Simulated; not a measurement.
**C₃H₇NSi: single points with varied inputs**

How do the results and run time of C₃H₇NSi respond when the settings are drawn wide?

Method: the settings change from run to run; program: unnamed code, Gaussian basis.

### 1 The geometry

The structure was relaxed beforehand with PBE0-D4 in a triple-zeta def2 set.

SMILES `C[SiH2]C1=NC1`, 12 atoms, charge 0, spin multiplicity 1.

Atoms are counted from 1 here; the program's logs count them from 0.

Bond lengths: C1–Si2 1.861 Å, C1–H6 1.092 Å, C1–H7 1.092 Å, C1–H8 1.092 Å, Si2–C3 1.863 Å, Si2–H9 1.486 Å, Si2–H10 1.486 Å, C3–N4 1.257 Å, C3–C5 1.461 Å, N4–C5 1.503 Å, C5–H11 1.086 Å, C5–H12 1.086 Å. Angles: Si2–C1–H6 110.5°, Si2–C1–H7 110.8°, Si2–C1–H8 110.5°, H6–C1–H7 108.4°, H6–C1–H8 108.1°, H7–C1–H8 108.4°, C1–Si2–C3 110.0°, C1–Si2–H9 112.4°, C1–Si2–H10 112.4°, C3–Si2–H9 106.6°, C3–Si2–H10 106.6°, H9–Si2–H10 108.5°, Si2–C3–N4 140.1°, Si2–C3–C5 153.3°, N4–C3–C5 66.6°, C3–N4–C5 63.2°, C3–C5–N4 50.2°, C3–C5–H11 120.2° and more.

### 2 rPW86-PBE/def2-mTZVPP

Options: charge +1, multiplicity 2, D4 dispersion.

Input file in.yaml:

```yaml
crystal:
  periodic: [false, false, false]
  atoms:
    - {symbol: C, position_ang: [-1.550038, 1.005119, 0.950406]}
    - {symbol: Si, position_ang: [0.196717, 0.938388, 0.311920]}
    - {symbol: C, position_ang: [0.529250, -0.721966, -0.465578]}
    - {symbol: N, position_ang: [-0.052079, -1.812903, -0.694340]}
    - {symbol: C, position_ang: [1.374989, -1.696503, -1.151189]}
    - {symbol: H, position_ang: [-2.261346, 0.849730, 0.136672]}
    - {symbol: H, position_ang: [-1.758161, 1.973904, 1.409938]}
    - {symbol: H, position_ang: [-1.714349, 0.226565, 1.698153]}
    - {symbol: H, position_ang: [0.455149, 1.958402, -0.737794]}
    - {symbol: H, position_ang: [1.201695, 1.109733, 1.393498]}
    - {symbol: H, position_ang: [1.540874, -1.619619, -2.221935]}
    - {symbol: H, position_ang: [2.114299, -2.266249, -0.595553]}
basis:
  gaussian: {orbitals: def2-mTZVPP}
total_charge: 1
magnetization: {spin_polarized: true, initial_magnetization: 1}
hamiltonian: {xc: {name: rPW86-PBE}, dispersion: d4}
output: {forces: true}
```

Run with:

```bash
$ dft run in.yaml --threads 4 --pin off --events-out ev --progress --plain --max-ram 10444MiB
```

The program printed:

```text
Functional definition: rPW86-PBE
  name "rPW86-PBE"
  cite "Murray, Lee & Langreth, J. Chem. Theory Comput. 5, 2754 (2009) doi:10.1021/ct900365q"
  cite "Perdew, Burke & Ernzerhof, Phys. Rev. Lett. 77, 3865 (1996) doi:10.1103/PhysRevLett.77.3865"
  parent pbe
  exchange = rpw86_x
  correlation = pbe_c
1356 factors; their error is unknown
mean field evaluation 1: about -12572.8375 eV, gradient 7.5e1 eV
mean field evaluation 2: about -12323.4588 eV, gradient 1.8e2 eV
mean field evaluation 4: about -12589.3060 eV, gradient 5.0e1 eV
mean field evaluation 8: about -12601.9087 eV, gradient 1.5e0 eV
mean field evaluation 16: about -12601.8905 eV, gradient 1.1e-2 eV
mean field evaluation 32: about -12600.3243 eV, gradient 6.5e0 eV
mean field -12601.89053782 eV, -463.1109353968 hartree, gradient 1.1e-5 eV, S^2 0.753579; 5 other end points of the search recorded, 0 dependent functions left out
the calculation of the forces begins
reference -12601.89065048 eV, -463.1109395370 hartree; 23, 22 occupied and 120, 121 virtual orbitals, 1356 factors
Total energy: -12602.12363814 eV, -463.1195016755 hartree
Atom 0 at    -1.550038     1.005119     0.950406 Å, force    -0.962473    -0.784927     0.023421 eV/Å
Atom 1 at     0.196717     0.938388     0.311920 Å, force     1.011275     2.078068     0.472606 eV/Å
Atom 2 at     0.529250    -0.721966    -0.465578 Å, force    -3.708546    -0.351915     1.167637 eV/Å
Atom 3 at    -0.052079    -1.812903    -0.694340 Å, force     0.957917     1.522735     0.267512 eV/Å
Atom 4 at     1.374989    -1.696503    -1.151189 Å, force     2.072975    -2.504862    -1.726860 eV/Å
Atom 5 at    -2.261346     0.849730     0.136672 Å, force    -0.084098    -0.011958    -0.187368 eV/Å
Atom 6 at    -1.758161     1.973904     1.409938 Å, force     0.375730     0.356100     0.010367 eV/Å
Atom 7 at    -1.714349     0.226565     1.698153 Å, force     0.032101    -0.144285     0.143605 eV/Å
Atom 8 at     0.455149     1.958402    -0.737794 Å, force     0.015860    -0.189700    -0.120691 eV/Å
Atom 9 at     1.201695     1.109733     1.393498 Å, force     0.038114    -0.215001    -0.059542 eV/Å
Atom 10 at     1.540874    -1.619619    -2.221935 Å, force     0.060374     0.196424    -0.180396 eV/Å
Atom 11 at     2.114299    -2.266249    -0.595553 Å, force     0.190770     0.049322     0.189710 eV/Å
Dipole moment:     0.268438    -0.127648    -0.145572 e Å
```

Wall time 9.5 s (4 threads of Arm Neoverse V2, shared host).

Largest force 3.904 eV/Å, ⟨S²⟩ 0.754.

### 3 B3LYP/pcseg-2

This run has D3(BJ) with three-body dispersion.

in.yaml, as its differences from that of step 2:

```diff
@@ -16,6 +16,4 @@
 basis:
-  gaussian: {orbitals: def2-mTZVPP}
-total_charge: 1
-magnetization: {spin_polarized: true, initial_magnetization: 1}
-hamiltonian: {xc: {name: rPW86-PBE}, dispersion: d4}
+  gaussian: {orbitals: pcseg-2}
+hamiltonian: {xc: {name: B3LYP}, dispersion: d3bjatm}
 output: {forces: true}
```

Launched as before.

The program printed:

```text
Functional definition: B3LYP
  name "B3LYP"
  cite "Stephens, Devlin, Chabalowski & Frisch, J. Phys. Chem. 98, 11623 (1994) doi:10.1021/j100096a001"
  cite "Becke, Phys. Rev. A 38, 3098 (1988) doi:10.1103/PhysRevA.38.3098"
  cite "Lee, Yang & Parr, Phys. Rev. B 37, 785 (1988) doi:10.1103/PhysRevB.37.785"
  cite "Vosko, Wilk & Nusair, Can. J. Phys. 58, 1200 (1980) doi:10.1139/p80-159"
  parameter a0 = 0.2
  parameter ax = 0.72
  parameter ac = 0.81
  exchange = (1 - a0 - ax)*slater_x + ax*b88_x + a0*exact_x
  correlation = (1 - ac)*vwn_rpa_c + ac*lyp_c
1279 factors; their error is unknown
mean field evaluation 1: about -12582.3771 eV, gradient 7.2e1 eV
mean field evaluation 2: about -12573.5046 eV, gradient 9.0e1 eV
mean field evaluation 4: about -12593.8162 eV, gradient 9.0e0 eV
mean field evaluation 8: about -12593.9746 eV, gradient 4.8e-1 eV
mean field evaluation 16: about -12593.9749 eV, gradient 2.9e-5 eV
mean field -12593.97491652 eV, -462.8200416792 hartree, gradient 2.9e-5 eV, S^2 0.000000; 0 other end points of the search recorded, 0 dependent functions left out
the calculation of the forces begins
reference -12593.97525701 eV, -462.8200541922 hartree; 23, 23 occupied and 229, 229 virtual orbitals, 1279 factors
Total energy: -12594.40533787 eV, -462.8358593723 hartree
Atom 0 at    -1.550038     1.005119     0.950406 Å, force    -0.107615     0.007114     0.040564 eV/Å
Atom 1 at     0.196717     0.938388     0.311920 Å, force     0.169211     0.105633    -0.017136 eV/Å
Atom 2 at     0.529250    -0.721966    -0.465578 Å, force    -0.083076     0.091387     0.065757 eV/Å
Atom 3 at    -0.052079    -1.812903    -0.694340 Å, force    -0.292037    -0.048350     0.083452 eV/Å
Atom 4 at     1.374989    -1.696503    -1.151189 Å, force     0.422590    -0.101724    -0.189457 eV/Å
Atom 5 at    -2.261346     0.849730     0.136672 Å, force     0.030704     0.008680     0.055713 eV/Å
Atom 6 at    -1.758161     1.973904     1.409938 Å, force    -0.001632    -0.057752    -0.022509 eV/Å
Atom 7 at    -1.714349     0.226565     1.698153 Å, force    -0.003701     0.047932    -0.042519 eV/Å
Atom 8 at     0.455149     1.958402    -0.737794 Å, force    -0.020032    -0.063503     0.072914 eV/Å
Atom 9 at     1.201695     1.109733     1.393498 Å, force    -0.069783    -0.006786    -0.069560 eV/Å
Atom 10 at     1.540874    -1.619619    -2.221935 Å, force     0.002952    -0.019784     0.082930 eV/Å
Atom 11 at     2.114299    -2.266249    -0.595553 Å, force    -0.047581     0.037153    -0.060149 eV/Å
Dipole moment:     0.079630     0.391918     0.127374 e Å
```

Wall time 3.6 s (4 threads of Arm Neoverse V2, shared host); peak memory 0.64 GiB.

Largest force 0.474 eV/Å, dipole 2.02 D.

### 4 B97M-V/x2c-TZVPPall

Options: the search for lower states set to light.

in.yaml, as its differences from that of step 3:

```diff
@@ -16,4 +16,5 @@
 basis:
-  gaussian: {orbitals: pcseg-2}
-hamiltonian: {xc: {name: B3LYP}, dispersion: d3bjatm}
+  gaussian: {orbitals: x2c-TZVPPall}
+hamiltonian: {xc: {name: B97M-V}}
+scf: {lower_state_search: light}
 output: {forces: true}
```

The command is unchanged.

The program printed:

```text
Functional definition: B97M-V
  name "B97M-V"
  cite "Mardirossian & Head-Gordon, J. Chem. Phys. 142, 074111 (2015) doi:10.1063/1.4907719"
  cite "Becke, J. Chem. Phys. 107, 8554 (1997) doi:10.1063/1.475007"
  cite "Vydrov & Van Voorhis, J. Chem. Phys. 133, 244103 (2010) doi:10.1063/1.3521275"
  # Of w^i u^j: cxij and so on, Table III.
  parameter cx00 = 1.000
  parameter cx01 = 1.308
  parameter cx02 = 1.901
  parameter cx10 = 0.416
  parameter cx11 = 3.070
  parameter css00 = 1.000
  parameter css02 = -1.855
  parameter css10 = -5.668
  parameter css32 = -20.497
  parameter css42 = -20.364
  parameter cos00 = 1.000
  parameter cos01 = 1.573
  parameter cos03 = -6.298
  parameter cos10 = 2.535
  parameter cos32 = -6.427
  parameter b = 6.0
  parameter c = 0.01
  gx(w, u) = cx00 + cx01*u + cx02*u^2 + (cx10 + cx11*u)*w
  gss(w, u) = css00 + css02*u^2 + css10*w + (css32*w^3 + css42*w^4)*u^2
  gos(w, u) = cos00 + cos01*u + cos03*u^3 + cos10*w + cos32*w^3*u^2
  exchange = spin_sum(e_x_unif_s*gx(b97_w, b97_u_x))
  correlation = spin_sum(e_c_pw_mod_same_spin*gss(b97_w, b97_u_same))
      + integral(e_c_pw_mod_opposite_spin*gos(b97_w_opposite, b97_u_opposite)) + vv10(b, c)
1410 factors; their error is unknown
mean field evaluation 1: about -12598.8434 eV, gradient 6.7e1 eV
mean field evaluation 2: about -12587.3630 eV, gradient 9.2e1 eV
mean field evaluation 4: about -12609.1734 eV, gradient 9.5e0 eV
mean field evaluation 8: about -12609.3687 eV, gradient 2.7e-1 eV
mean field evaluation 16: about -12609.3301 eV, gradient 1.4e-2 eV
mean field -12609.33008859 eV, -463.3843338449 hartree, gradient 7.1e-5 eV, S^2 0.000000; 0 other end points of the search recorded, 0 dependent functions left out
the calculation of the forces begins
reference -12609.33015584 eV, -463.3843363161 hartree; 23, 23 occupied and 241, 241 virtual orbitals, 1410 factors
Total energy: -12609.33015584 eV, -463.3843363161 hartree
Relativity: scalar
Atom 0 at    -1.550038     1.005119     0.950406 Å, force    -0.042127     0.026454     0.025334 eV/Å
Atom 1 at     0.196717     0.938388     0.311920 Å, force    -0.048442    -0.109532    -0.026694 eV/Å
Atom 2 at     0.529250    -0.721966    -0.465578 Å, force     0.123129     0.178931     0.027970 eV/Å
Atom 3 at    -0.052079    -1.812903    -0.694340 Å, force    -0.169320    -0.143638     0.002264 eV/Å
Atom 4 at     1.374989    -1.696503    -1.151189 Å, force     0.213629    -0.001795    -0.076038 eV/Å
Atom 5 at    -2.261346     0.849730     0.136672 Å, force     0.128787     0.033625     0.172280 eV/Å
Atom 6 at    -1.758161     1.973904     1.409938 Å, force     0.015144    -0.205025    -0.087154 eV/Å
Atom 7 at    -1.714349     0.226565     1.698153 Å, force     0.017343     0.160633    -0.145865 eV/Å
Atom 8 at     0.455149     1.958402    -0.737794 Å, force    -0.003632    -0.042723     0.068018 eV/Å
Atom 9 at     1.201695     1.109733     1.393498 Å, force    -0.049259     0.009351    -0.062834 eV/Å
Atom 10 at     1.540874    -1.619619    -2.221935 Å, force    -0.034480    -0.018671     0.216136 eV/Å
Atom 11 at     2.114299    -2.266249    -0.595553 Å, force    -0.150773     0.112392    -0.113418 eV/Å
Dipole moment:     0.017779     0.353400     0.133783 e Å
```

Wall time 9.5 s (4 threads of Arm Neoverse V2, shared host).

Largest force 0.227 eV/Å, dipole 1.82 D.

### 5 PBE-QIDH/aug-pcseg-2

Set apart from the defaults: a point charge of 1.00 e beside it, the search for lower states set to full.

in.yaml, as its differences from that of step 4:

```diff
@@ -16,5 +16,4 @@
 basis:
-  gaussian: {orbitals: x2c-TZVPPall}
-hamiltonian: {xc: {name: B97M-V}}
-scf: {lower_state_search: light}
-output: {forces: true}
+  gaussian: {orbitals: aug-pcseg-2, point_charges: [{charge: 1.00, position_ang: [6.594, 0.463, 0.221]}]}
+hamiltonian: {xc: {name: PBE-QIDH}}
+scf: {lower_state_search: full}
```

Same command.

The program printed:

```text
Functional definition: PBE-QIDH
  name "PBE-QIDH"
  cite "Brémond, Sancho-García, Pérez-Jiménez & Adamo, J. Chem. Phys. 141, 031101 (2014) doi:10.1063/1.4890314"
  cite "Perdew, Burke & Ernzerhof, Phys. Rev. Lett. 77, 3865 (1996) doi:10.1103/PhysRevLett.77.3865"
  parameter a = 3^(-1/3)
  parameter c = 1/3
  exchange = (1 - a)*pbe_x + a*exact_x
  correlation = (1 - c)*pbe_c + c*(mp2_os + mp2_ss)
2398 factors; integrals over basis functions are off by at most 9.4e-4 eV
mean field evaluation 1: about -12567.3557 eV, gradient 4.5e1 eV
mean field evaluation 2: about -12567.5412 eV, gradient 4.5e1 eV
mean field evaluation 4: about -12572.2940 eV, gradient 6.7e0 eV
mean field evaluation 8: about -12572.4004 eV, gradient 3.0e-1 eV
mean field evaluation 16: about -12572.4009 eV, gradient 2.9e-4 eV
mean field -12572.40090069 eV, -462.0272112210 hartree, gradient 6.5e-6 eV, S^2 0.000000; 0 other end points of the search recorded, 0 dependent functions left out
9 core orbitals not correlated: weight in the atoms' cores, before any rotation towards them, 1.000 or more for the frozen orbitals, at most 0.000 for the correlated occupied ones
reference -12572.40092185 eV, -462.0272119985 hartree; 14, 14 occupied and 372, 372 virtual orbitals, 2398 factors
second order -25.22901025 eV of doubles, -0.00000000 eV of singles
Total energy: -12580.81059193 eV, -462.3362616738 hartree
```

Run time: 20 s. Hardware: 4 threads of Arm Neoverse V2, shared host; peak memory 2.2 GiB.

### 6 wPBEh/aug-pcseg-2

This run has atoms shaken by 0.15 Å, high accuracy.

Input file in.yaml:

```yaml
crystal:
  periodic: [false, false, false]
  atoms:
    - {symbol: C, position_ang: [-1.484791, 0.913877, 1.006036]}
    - {symbol: Si, position_ang: [0.270244, 0.857905, 0.278598]}
    - {symbol: C, position_ang: [0.662787, -0.725042, -0.307101]}
    - {symbol: N, position_ang: [-0.103488, -1.857240, -0.642884]}
    - {symbol: C, position_ang: [1.486035, -1.565446, -1.081297]}
    - {symbol: H, position_ang: [-2.169150, 0.977926, 0.069722]}
    - {symbol: H, position_ang: [-1.840381, 1.994913, 1.516142]}
    - {symbol: H, position_ang: [-1.734221, 0.160588, 1.548202]}
    - {symbol: H, position_ang: [0.439291, 2.016362, -0.827121]}
    - {symbol: H, position_ang: [1.161139, 0.933377, 1.214556]}
    - {symbol: H, position_ang: [1.590728, -1.384713, -2.110461]}
    - {symbol: H, position_ang: [2.180704, -2.184135, -0.370925]}
basis:
  gaussian: {orbitals: aug-pcseg-2}
hamiltonian: {xc: {name: wPBEh}}
accuracy: high
```

Launched as before.

The program printed:

```text
Functional definition: wPBEh
  name "wPBEh"
  cite "Heyd, Scuseria & Ernzerhof, J. Chem. Phys. 118, 8207 (2003) doi:10.1063/1.1564060"
  cite "Krukau, Vydrov, Izmaylov & Scuseria, J. Chem. Phys. 125, 224106 (2006) doi:10.1063/1.2404663"
  cite "Heyd & Scuseria, J. Chem. Phys. 120, 7274 (2004) doi:10.1063/1.1668634"
  cite "Ernzerhof & Perdew, J. Chem. Phys. 109, 3313 (1998) doi:10.1063/1.476928"
  cite "Perdew, Burke & Ernzerhof, Phys. Rev. Lett. 77, 3865 (1996) doi:10.1103/PhysRevLett.77.3865"
  parent pbe
  parameter a = 0.25
  parameter omega = 0.11/bohr
  exchange = wpbe_x - a*pbe_x_sr(omega) + a*exact_x_sr(omega)
  correlation = pbe_c
5952 factors; integrals over basis functions are off by at most 3.5e-9 eV
224 factors; integrals over basis functions are off by at most 1.4e-9 eV
mean field evaluation 1: about -12570.8830 eV, gradient 6.8e1 eV
mean field evaluation 2: about -12563.8711 eV, gradient 8.0e1 eV
mean field evaluation 4: about -12581.2956 eV, gradient 1.7e1 eV
mean field evaluation 8: about -12582.1109 eV, gradient 1.2e0 eV
mean field evaluation 16: about -12582.1141 eV, gradient 9.0e-5 eV
mean field -12582.11405779 eV, -462.3841631607 hartree, gradient 1.9e-8 eV, S^2 0.000000; 0 other end points of the search recorded, 0 dependent functions left out
reference -12582.11406748 eV, -462.3841635166 hartree; 23, 23 occupied and 372, 372 virtual orbitals, 5952 factors
Total energy: -12582.11406748 eV, -462.3841635166 hartree
```

Run time: 52 s. Hardware: 4 threads of Arm Neoverse V2, shared host; peak memory 5.9 GiB.

### 7 BHLYP/def2-TZVP

This run has charge -1, multiplicity 2.

Input file in.yaml:

```yaml
crystal:
  periodic: [false, false, false]
  atoms:
    - {symbol: C, position_ang: [-1.550038, 1.005119, 0.950406]}
    - {symbol: Si, position_ang: [0.196717, 0.938388, 0.311920]}
    - {symbol: C, position_ang: [0.529250, -0.721966, -0.465578]}
    - {symbol: N, position_ang: [-0.052079, -1.812903, -0.694340]}
    - {symbol: C, position_ang: [1.374989, -1.696503, -1.151189]}
    - {symbol: H, position_ang: [-2.261346, 0.849730, 0.136672]}
    - {symbol: H, position_ang: [-1.758161, 1.973904, 1.409938]}
    - {symbol: H, position_ang: [-1.714349, 0.226565, 1.698153]}
    - {symbol: H, position_ang: [0.455149, 1.958402, -0.737794]}
    - {symbol: H, position_ang: [1.201695, 1.109733, 1.393498]}
    - {symbol: H, position_ang: [1.540874, -1.619619, -2.221935]}
    - {symbol: H, position_ang: [2.114299, -2.266249, -0.595553]}
basis:
  gaussian: {orbitals: def2-TZVP}
total_charge: -1
magnetization: {spin_polarized: true, initial_magnetization: 1}
hamiltonian: {xc: {name: BHLYP}}
```

Same command.

The program printed:

```text
Functional definition: BHLYP
  name "BHLYP"
  cite "Becke, J. Chem. Phys. 98, 1372 (1993) doi:10.1063/1.464304"
  cite "Becke, Phys. Rev. A 38, 3098 (1988) doi:10.1103/PhysRevA.38.3098"
  cite "Lee, Yang & Parr, Phys. Rev. B 37, 785 (1988) doi:10.1103/PhysRevB.37.785"
  parameter a = 0.5
  exchange = (1 - a)*b88_x + a*exact_x
  correlation = lyp_c
1418 factors; their error is unknown
mean field evaluation 1: about -12584.2712 eV, gradient 3.1e1 eV
mean field evaluation 2: about -12583.6940 eV, gradient 3.3e1 eV
mean field evaluation 4: about -12588.6881 eV, gradient 2.3e0 eV
mean field evaluation 8: about -12588.7133 eV, gradient 1.2e-1 eV
mean field evaluation 16: about -12588.8102 eV, gradient 1.0e-3 eV
mean field -12588.81020563 eV, -462.6302420549 hartree, gradient 3.8e-5 eV, S^2 0.757541; 2 other end points of the search recorded, 0 dependent functions left out
reference -12588.81041067 eV, -462.6302495900 hartree; 24, 23 occupied and 179, 180 virtual orbitals, 1418 factors
Total energy: -12588.81041067 eV, -462.6302495900 hartree
```

Run time: 5.5 s. Hardware: 4 threads of Arm Neoverse V2, shared host; peak memory 0.62 GiB.

⟨S²⟩ 0.758.

### 8 rPW86-PBE/6-31G*

Options: multiplicity 3, restricted open-shell orbitals, D3(BJ) dispersion.

in.yaml, as its differences from that of step 7:

```diff
@@ -16,5 +16,4 @@
 basis:
-  gaussian: {orbitals: def2-TZVP}
-total_charge: -1
-magnetization: {spin_polarized: true, initial_magnetization: 1}
-hamiltonian: {xc: {name: BHLYP}}
+  gaussian: {orbitals: "6-31G*"}
+magnetization: {spin_polarized: false, initial_magnetization: 2}
+hamiltonian: {xc: {name: rPW86-PBE}, dispersion: d3bj}
```

Same command.

The program printed:

```text
Functional definition: rPW86-PBE
  name "rPW86-PBE"
  cite "Murray, Lee & Langreth, J. Chem. Theory Comput. 5, 2754 (2009) doi:10.1021/ct900365q"
  cite "Perdew, Burke & Ernzerhof, Phys. Rev. Lett. 77, 3865 (1996) doi:10.1103/PhysRevLett.77.3865"
  parent pbe
  exchange = rpw86_x
  correlation = pbe_c
1187 factors; their error is unknown
mean field evaluation 1: about -12594.8132 eV, gradient 6.3e1 eV
mean field evaluation 2: about -12567.7887 eV, gradient 1.1e2 eV
mean field evaluation 4: about -12604.6429 eV, gradient 1.2e1 eV
mean field evaluation 8: about -12605.0369 eV, gradient 2.2e-1 eV
mean field evaluation 16: about -12604.9414 eV, gradient 6.1e-4 eV
mean field evaluation 32: about -12346.3952 eV, gradient 1.9e2 eV
mean field evaluation 64: about -12590.3796 eV, gradient 5.8e1 eV
mean field -12604.94136455 eV, -463.2230512112 hartree, gradient 1.6e-5 eV, S^2 2.000000; 5 other end points of the search recorded, 0 dependent functions left out
reference -12604.94146400 eV, -463.2230548657 hartree; 24, 22 occupied and 69, 71 virtual orbitals, 1187 factors
Total energy: -12605.18994846 eV, -463.2321865014 hartree
```

Run time: 7 s. Hardware: 4 threads of Arm Neoverse V2, shared host.

[end of part 1 of 2]
